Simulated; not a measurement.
**Molecular dynamics of Li4Mn3O8, charge -1**

Input:

```yaml
crystal:
  lattice:
    - [5.054441, 0.0, 0.0]
    - [1.647111, 5.53227, 0.0]
    - [1.609705, 2.526031, 5.10028]
  atoms:
    - { symbol: Li, position: [0.506013, 0.753214, 0.250149] }
    - { symbol: Li, position: [0.49073, 0.763364, 0.738726] }
    - { symbol: Li, position: [0.493987, 0.246786, 0.749851] }
    - { symbol: Li, position: [0.50927, 0.236636, 0.261274] }
    - { symbol: Mn, position: [0.0, 0.0, 0.0], spin: 3.5 }
    - { symbol: Mn, position: [0.0, 0.5, 0.5], spin: 3.5 }
    - { symbol: Mn, position: [0.0, 0.5, 0.0], spin: 3.5 }
    - { symbol: O, position: [0.775928, 0.861827, 0.888847] }
    - { symbol: O, position: [0.779716, 0.867349, 0.352593] }
    - { symbol: O, position: [0.780538, 0.391681, 0.351276] }
    - { symbol: O, position: [0.765333, 0.356484, 0.903522] }
    - { symbol: O, position: [0.219462, 0.608319, 0.648724] }
    - { symbol: O, position: [0.234667, 0.643516, 0.096478] }
    - { symbol: O, position: [0.224072, 0.138173, 0.111153] }
    - { symbol: O, position: [0.220284, 0.132651, 0.647407] }
magnetization:
  spin_polarized: true
total_charge: -1
basis:
  ecutwfc: 420.0
kpoints:
  mp_grid: { grid: [2, 2, 2] }
hamiltonian:
  xc: pbe
  dispersion: d3bj
scf:
  occupations: { method: fermi_dirac, width: 0.05 }
  lower_state_search: "off"
md:
  timestep: 1
  n_steps: 110
  ensemble: nvt_nose_hoover
  temperature: 700.0
  initial_velocities: maxwell_boltzmann
  seed: 476326
  nose_hoover: { tau: 100.0, chain_length: 1 }
```

Run as:

```bash
$ dft run input.yaml --threads 1 --pin off --max-ram 3072MiB --backend cpu --events-out ev --progress --plain --runs-dir out
```

It starts from an unrelaxed structure (largest force component 0.74 eV/Å).

Output, in part (step lines):

```
md step     0: t =     0.00 fs  T =   700.0 K  F+E_penalty+E_count = -17056.66884310 eV  E_kin = 1.266748 eV  conserved = -17055.40209511 eV  (20 SCF iters)
[... lines left out ...]
```

The steps, from the saved trajectory:

```
time (fs)  T (K)  potential energy less start (eV)  conserved less start (meV/atom)
      0.0    700                             0.000                             0.00
      3.0    695                             0.008                            -0.01
      6.0    630                             0.126                             0.00
      9.0    517                             0.331                             0.03
     12.0    392                             0.560                             0.07
     15.0    297                             0.732                             0.09
     18.0    261                             0.799                             0.08
     21.0    276                             0.773                             0.06
     24.0    316                             0.703                             0.04
     27.0    355                             0.635                             0.03
     30.0    380                             0.595                             0.03
     33.0    387                             0.587                             0.04
     36.0    382                             0.601                             0.05
     39.0    373                             0.625                             0.05
     42.0    364                             0.648                             0.05
     45.0    359                             0.663                             0.05
     48.0    358                             0.673                             0.05
     51.0    358                             0.681                             0.05
     54.0    358                             0.689                             0.05
     57.0    363                             0.690                             0.06
     60.0    375                             0.678                             0.06
     63.0    396                             0.651                             0.05
     66.0    421                             0.618                             0.05
     69.0    446                             0.587                             0.05
     72.0    467                             0.564                             0.05
     75.0    484                             0.550                             0.05
     78.0    500                             0.537                             0.05
     81.0    519                             0.521                             0.05
     84.0    539                             0.504                             0.05
     87.0    553                             0.499                             0.04
     90.0    553                             0.521                             0.04
     93.0    535                             0.574                             0.05
     96.0    507                             0.645                             0.06
     99.0    485                             0.706                             0.07
    102.0    479                             0.736                             0.08
    105.0    494                             0.729                             0.07
    108.0    524                             0.698                             0.06
```

All steps were run. The conserved energy stayed within 0.09 meV per atom of its start (net change 0.058 meV per atom), so the integration is sound. The mean temperature of the second half is 32 % below the set value. A run of 0.11 ps of so small a system gives no equilibrium averages. No Hubbard correction was used and the magnetic state wasn't searched. Limits of this set-up: coarse k mesh, charged cell in a uniform background, uncorrected.

Mean squared displacements from the first frame to the last, about the centre of mass: Li 0.05 Å², Mn 0.01 Å², O 0.02 Å².

Last frame:

```xyz
15
Lattice="5.0544 0.0000 0.0000 1.6471 5.5323 0.0000 1.6097 2.5260 5.1003" Properties=species:S:1:pos:R:3
Li 4.131 4.990 1.333
Li 4.998 6.203 3.548
Li 4.208 3.472 4.014
Li 3.509 1.961 1.289
Mn -0.038 -0.084 -0.030
Mn 1.562 4.064 2.633
Mn 0.860 2.719 -0.020
O 6.741 7.025 4.557
O 5.846 5.725 1.751
O 5.208 3.192 1.718
O 5.902 4.284 4.418
O 3.264 4.992 3.444
O 2.502 3.744 0.531
O 1.541 0.910 0.521
O 2.379 2.470 3.354
```

The run took 15 min on 1 thread of Arm Neoverse V2, on a shared host, peak memory 0.53 GiB.
